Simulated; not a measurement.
# CH6AlNOZn: a spread of methods and bases, part 2 of 2

Gaussian basis; the settings change from run to run. The steps go on from the part before.

### Step 8. wPBEh/x2c-TZVPPall

This run has finite nuclei, a point charge of 1.00 e beside it, the search for lower states set to light.

in.yaml reads:

```yaml
crystal:
  periodic: [false, false, false]
  atoms:
    - {symbol: C, position_ang: [-2.026525, -1.918470, 1.702673]}
    - {symbol: Zn, position_ang: [-0.787598, -0.795926, 0.763089]}
    - {symbol: O, position_ang: [0.333682, 0.234461, -0.116027]}
    - {symbol: Al, position_ang: [1.621572, 1.172544, -0.624523]}
    - {symbol: N, position_ang: [1.595864, 1.941082, -2.216554]}
    - {symbol: H, position_ang: [-2.232887, -2.825884, 1.131657]}
    - {symbol: H, position_ang: [-2.970592, -1.395665, 1.868390]}
    - {symbol: H, position_ang: [-1.621054, -2.209377, 2.673713]}
    - {symbol: H, position_ang: [2.897496, 1.409599, 0.281126]}
    - {symbol: H, position_ang: [0.849262, 1.872087, -2.888163]}
    - {symbol: H, position_ang: [2.340779, 2.515549, -2.575382]}
basis:
  gaussian: {orbitals: x2c-TZVPPall, nuclear_model: gaussian, point_charges: [{charge: 1.00, position_ang: [7.533, -0.874, -0.078]}]}
hamiltonian: {xc: {name: wPBEh}}
scf: {lower_state_search: light}
output: {forces: true}
```

Run with:

```
dft run in.yaml --threads 4 --pin off --events-out ev --progress --plain --max-ram 10444MiB
```

Standard output:

```text
Functional definition: wPBEh
  name "wPBEh"
  cite "Heyd, Scuseria & Ernzerhof, J. Chem. Phys. 118, 8207 (2003) doi:10.1063/1.1564060"
  cite "Krukau, Vydrov, Izmaylov & Scuseria, J. Chem. Phys. 125, 224106 (2006) doi:10.1063/1.2404663"
  cite "Heyd & Scuseria, J. Chem. Phys. 120, 7274 (2004) doi:10.1063/1.1668634"
  cite "Ernzerhof & Perdew, J. Chem. Phys. 109, 3313 (1998) doi:10.1063/1.476928"
  cite "Perdew, Burke & Ernzerhof, Phys. Rev. Lett. 77, 3865 (1996) doi:10.1103/PhysRevLett.77.3865"
  parent pbe
  parameter a = 0.25
  parameter omega = 0.11/bohr
  exchange = wpbe_x - a*pbe_x_sr(omega) + a*exact_x_sr(omega)
  correlation = pbe_c
1711 factors; their error is unknown
130 factors; integrals over basis functions are off by at most 6.9e-7 eV
mean field evaluation 1: about -60121.4674 eV, gradient 1.1e2 eV
mean field evaluation 2: about -60048.6849 eV, gradient 2.2e2 eV
mean field evaluation 4: about -60142.5953 eV, gradient 2.2e1 eV
mean field evaluation 8: about -60143.5318 eV, gradient 2.8e-1 eV
mean field evaluation 16: about -60143.7440 eV, gradient 4.3e-4 eV
mean field -60143.74404946 eV, -2210.2418269237 hartree, gradient 2.0e-5 eV, S^2 0.000000; 0 other end points of the search recorded, 0 dependent functions left out
the calculation of the forces begins
reference -60143.74410341 eV, -2210.2418289065 hartree; 35, 35 occupied and 248, 248 virtual orbitals, 1711 factors
Total energy: -60143.74410341 eV, -2210.2418289065 hartree
Relativity: scalar
Atom 0 at    -2.026525    -1.918470     1.702673 Å, force     0.126716     0.072155    -0.068729 eV/Å
Atom 1 at    -0.787598    -0.795926     0.763089 Å, force    -0.168525    -0.047101     0.053776 eV/Å
Atom 2 at     0.333682     0.234461    -0.116027 Å, force     0.198259    -0.037108     0.070128 eV/Å
Atom 3 at     1.621572     1.172544    -0.624523 Å, force    -0.482311     0.015390    -0.084880 eV/Å
Atom 4 at     1.595864     1.941082    -2.216554 Å, force     0.209415    -0.092035     0.105454 eV/Å
Atom 5 at    -2.232887    -2.825884     1.131657 Å, force     0.020189     0.048885     0.006246 eV/Å
Atom 6 at    -2.970592    -1.395665     1.868390 Å, force     0.062064     0.004978    -0.026921 eV/Å
Atom 7 at    -1.621054    -2.209377     2.673713 Å, force    -0.006402     0.022084    -0.039341 eV/Å
Atom 8 at     2.897496     1.409599     0.281126 Å, force     0.154100    -0.065768    -0.017580 eV/Å
Atom 9 at     0.849262     1.872087    -2.888163 Å, force     0.021082     0.019251     0.021758 eV/Å
Atom 10 at     2.340779     2.515549    -2.575382 Å, force    -0.089033     0.028427    -0.026931 eV/Å
Dipole moment:    -0.455515    -0.119120    -0.019016 e Å
```

It took 6 s on 4 threads of AMD EPYC 7B13, shared host; peak memory 0.98 GiB.

Largest force 0.490 eV/Å, dipole 2.26 D.

### Step 9. B3LYP5/def2-mTZVP

in.yaml: that of step 8 with these lines changed.

```diff
@@ -15,5 +15,4 @@
 basis:
-  gaussian: {orbitals: x2c-TZVPPall, nuclear_model: gaussian, point_charges: [{charge: 1.00, position_ang: [7.533, -0.874, -0.078]}]}
-hamiltonian: {xc: {name: wPBEh}}
-scf: {lower_state_search: light}
+  gaussian: {orbitals: def2-mTZVP}
+hamiltonian: {xc: {name: B3LYP5}}
 output: {forces: true}
```

The command is unchanged.

Standard output:

```text
Functional definition: B3LYP5
  name "B3LYP5"
  cite "Stephens, Devlin, Chabalowski & Frisch, J. Phys. Chem. 98, 11623 (1994) doi:10.1021/j100096a001"
  cite "Becke, Phys. Rev. A 38, 3098 (1988) doi:10.1103/PhysRevA.38.3098"
  cite "Lee, Yang & Parr, Phys. Rev. B 37, 785 (1988) doi:10.1103/PhysRevB.37.785"
  cite "Vosko, Wilk & Nusair, Can. J. Phys. 58, 1200 (1980) doi:10.1139/p80-159"
  parameter a0 = 0.2
  parameter ax = 0.72
  parameter ac = 0.81
  exchange = (1 - a0 - ax)*slater_x + ax*b88_x + a0*exact_x
  correlation = (1 - ac)*vwn5_c + ac*lyp_c
1313 factors; integrals over basis functions are off by at most 1.1e-3 eV
mean field evaluation 1: about -59663.9149 eV, gradient 1.2e2 eV
mean field evaluation 2: about -59588.0687 eV, gradient 2.2e2 eV
mean field evaluation 4: about -59687.0130 eV, gradient 2.2e1 eV
mean field evaluation 8: about -59688.1550 eV, gradient 1.8e0 eV
mean field evaluation 16: about -59688.1601 eV, gradient 2.4e-4 eV
mean field -59688.16010289 eV, -2193.4994256931 hartree, gradient 3.6e-5 eV, S^2 0.000000; 0 other end points of the search recorded, 0 dependent functions left out
the calculation of the forces begins
reference -59688.16042232 eV, -2193.4994374322 hartree; 35, 35 occupied and 100, 100 virtual orbitals, 1313 factors
Total energy: -59688.16042232 eV, -2193.4994374322 hartree
Atom 0 at    -2.026525    -1.918470     1.702673 Å, force    -0.162897    -0.146902     0.121564 eV/Å
Atom 1 at    -0.787598    -0.795926     0.763089 Å, force    -0.021018    -0.021235     0.022571 eV/Å
Atom 2 at     0.333682     0.234461    -0.116027 Å, force     0.022742     0.047468    -0.072777 eV/Å
Atom 3 at     1.621572     1.172544    -0.624523 Å, force     0.194903     0.032782     0.145971 eV/Å
Atom 4 at     1.595864     1.941082    -2.216554 Å, force     0.025992     0.003049     0.021935 eV/Å
Atom 5 at    -2.232887    -2.825884     1.131657 Å, force    -0.015361     0.006286     0.030118 eV/Å
Atom 6 at    -2.970592    -1.395665     1.868390 Å, force     0.005100    -0.031742     0.009022 eV/Å
Atom 7 at    -1.621054    -2.209377     2.673713 Å, force    -0.029570    -0.010183    -0.011114 eV/Å
Atom 8 at     2.897496     1.409599     0.281126 Å, force    -0.015400     0.002091    -0.021339 eV/Å
Atom 9 at     0.849262     1.872087    -2.888163 Å, force    -0.147369    -0.005882    -0.148393 eV/Å
Atom 10 at     2.340779     2.515549    -2.575382 Å, force     0.142877     0.124268    -0.097558 eV/Å
Dipole moment:    -0.266697    -0.126638    -0.032317 e Å
```

It took 2 s on 4 threads of AMD EPYC 7B13, shared host; peak memory 0.33 GiB.

Largest force 0.251 eV/Å, dipole 1.43 D.

### Step 10. revPBE0/def2-TZVPP

Options: charge -1, multiplicity 2, restricted open-shell orbitals, atoms shaken by 0.15 Å, a point charge of -1.00 e beside it, D4 dispersion.

in.yaml reads:

```yaml
crystal:
  periodic: [false, false, false]
  atoms:
    - {symbol: C, position_ang: [-1.881406, -1.954309, 1.934839]}
    - {symbol: Zn, position_ang: [-0.902109, -0.735630, 0.915441]}
    - {symbol: O, position_ang: [0.457959, 0.477897, -0.140757]}
    - {symbol: Al, position_ang: [1.695925, 1.301677, -0.688602]}
    - {symbol: N, position_ang: [1.776260, 2.061412, -1.905784]}
    - {symbol: H, position_ang: [-2.278802, -2.741421, 1.237234]}
    - {symbol: H, position_ang: [-3.003747, -1.419580, 2.127413]}
    - {symbol: H, position_ang: [-1.756429, -2.200792, 2.570992]}
    - {symbol: H, position_ang: [3.113074, 1.330256, 0.268232]}
    - {symbol: H, position_ang: [0.723983, 1.703136, -2.871885]}
    - {symbol: H, position_ang: [2.344416, 2.365040, -2.558874]}
basis:
  gaussian: {orbitals: def2-TZVPP, point_charges: [{charge: -1.00, position_ang: [6.842, -0.928, -0.981]}]}
total_charge: -1
magnetization: {spin_polarized: false, initial_magnetization: 1}
hamiltonian: {xc: {name: revPBE0}, dispersion: d4}
output: {forces: true}
```

Launched as before.

Standard output:

```text
Functional definition: revPBE0
  name "revPBE0"
  cite "Zhang & Yang, Phys. Rev. Lett. 80, 890 (1998) doi:10.1103/PhysRevLett.80.890"
  cite "Adamo & Barone, J. Chem. Phys. 110, 6158 (1999) doi:10.1063/1.478522"
  cite "Perdew, Burke & Ernzerhof, Phys. Rev. Lett. 77, 3865 (1996) doi:10.1103/PhysRevLett.77.3865"
  parameter a = 0.25
  parameter kappa = 1.245
  parameter beta = 0.06672455060314922
  exchange = (1 - a)*pbe_x(kappa = kappa, mu = beta*pi^2/3) + a*exact_x
  correlation = pbe_c(beta = beta)
1724 factors; their error is unknown
mean field evaluation 1: about -59652.0687 eV, gradient 9.8e1 eV
mean field evaluation 2: about -59469.2573 eV, gradient 2.4e2 eV
mean field evaluation 4: about -59668.5412 eV, gradient 3.1e1 eV
mean field evaluation 8: about -59671.1361 eV, gradient 4.0e0 eV
mean field evaluation 16: about -59652.0694 eV, gradient 9.8e1 eV
mean field evaluation 32: about -59430.3179 eV, gradient 2.5e2 eV
mean field evaluation 64: about -59648.2599 eV, gradient 9.0e1 eV
mean field evaluation 96: about -59663.5236 eV, gradient 1.9e1 eV
mean field -59671.33339059 eV, -2192.8810554216 hartree, gradient 2.7e-5 eV, S^2 0.750000; 9 other end points of the search recorded, 0 dependent functions left out
the calculation of the forces begins
reference -59671.33344583 eV, -2192.8810574516 hartree; 36, 35 occupied and 247, 248 virtual orbitals, 1724 factors
Total energy: -59671.87178208 eV, -2192.9008409440 hartree
Atom 0 at    -1.881406    -1.954309     1.934839 Å, force   -13.981927    16.890324   -43.504272 eV/Å
Atom 1 at    -0.902109    -0.735630     0.915441 Å, force     1.675492     2.798562    -2.594085 eV/Å
Atom 2 at     0.457959     0.477897    -0.140757 Å, force    -3.845854    -3.020227     2.403617 eV/Å
Atom 3 at     1.695925     1.301677    -0.688602 Å, force     1.878307    -8.647109    15.728281 eV/Å
Atom 4 at     1.776260     2.061412    -1.905784 Å, force    -5.339381     6.917968   -16.122443 eV/Å
Atom 5 at    -2.278802    -2.741421     1.237234 Å, force     0.745803     0.331888     0.464392 eV/Å
Atom 6 at    -3.003747    -1.419580     2.127413 Å, force     2.785507    -0.722265    -0.667938 eV/Å
Atom 7 at    -1.756429    -2.200792     2.570992 Å, force     9.826313   -17.897158    44.949371 eV/Å
Atom 8 at     3.113074     1.330256     0.268232 Å, force    -0.617176     0.244280    -0.390511 eV/Å
Atom 9 at     0.723983     1.703136    -2.871885 Å, force     3.003363     1.057654     3.351554 eV/Å
Atom 10 at     2.344416     2.365040    -2.558874 Å, force     3.611969     2.144670    -3.546304 eV/Å
Dipole moment:     0.615705    -0.211024    -0.077040 e Å
```

Run time: 32 s. Hardware: 4 threads of AMD EPYC 7B13, shared host; peak memory 1.4 GiB.

Largest force 49.369 eV/Å.

### Step 11. The runs in one table

| level | charge | multiplicity | geometry | functions | energy (eV) | time |
| --- | --- | --- | --- | --- | --- | --- |
| PBE/def2-TZVPD | 0 | 1 | relaxed, point charge | 262 | -59677.862 | 15 s |
| wB97X/cc-pVTZ-DK | 0 | 1 | shaken | 276 | -60152.934 | 8 s |
| revPBE/pcseg-2 | -1 | 2 | shaken | 264 | -59683.648 | 4.7 s |
| wB97X-V/cc-pVDZ | 0 | 1 | scaled | 133 | -59682.731 | 6.5 s |
| r2SCAN0/6-31G* | -1 | 2 | relaxed | 112 | -59675.378 | 14 s |
| wB97X-V/6-31G* | 0 | 1 | relaxed | 112 | -59675.059 | 6 s |
| wPBEh/x2c-TZVPPall | 0 | 1 | relaxed, point charge | 283 | -60143.744 | 6 s |
| B3LYP5/def2-mTZVP | 0 | 1 | relaxed | 135 | -59688.160 | 2 s |
| revPBE0/def2-TZVPP | -1 | 2 | shaken, point charge | 283 | -59671.872 | 32 s |

### Step 12. Outcome

This closing draws on all 2 parts.

| quantity | value |
| --- | --- |
| runs | 9 |
| quickest | B3LYP5/def2-mTZVP, 2 s |
| slowest | revPBE0/def2-TZVPP, 32 s |
| spread of total energies, same state and geometry | 13.1 eV |

In words: Run time spans a factor of 16, from B3LYP5/def2-mTZVP to revPBE0/def2-TZVPP. The jobs differ in tasks and options as well as level. At the PBE0-D4/def2-TZVP geometry and in the same state, the sound runs without point charges leave forces up to 0.25 eV/Å (B3LYP5/def2-mTZVP), against 5.5 eV/Å where the atoms were moved.
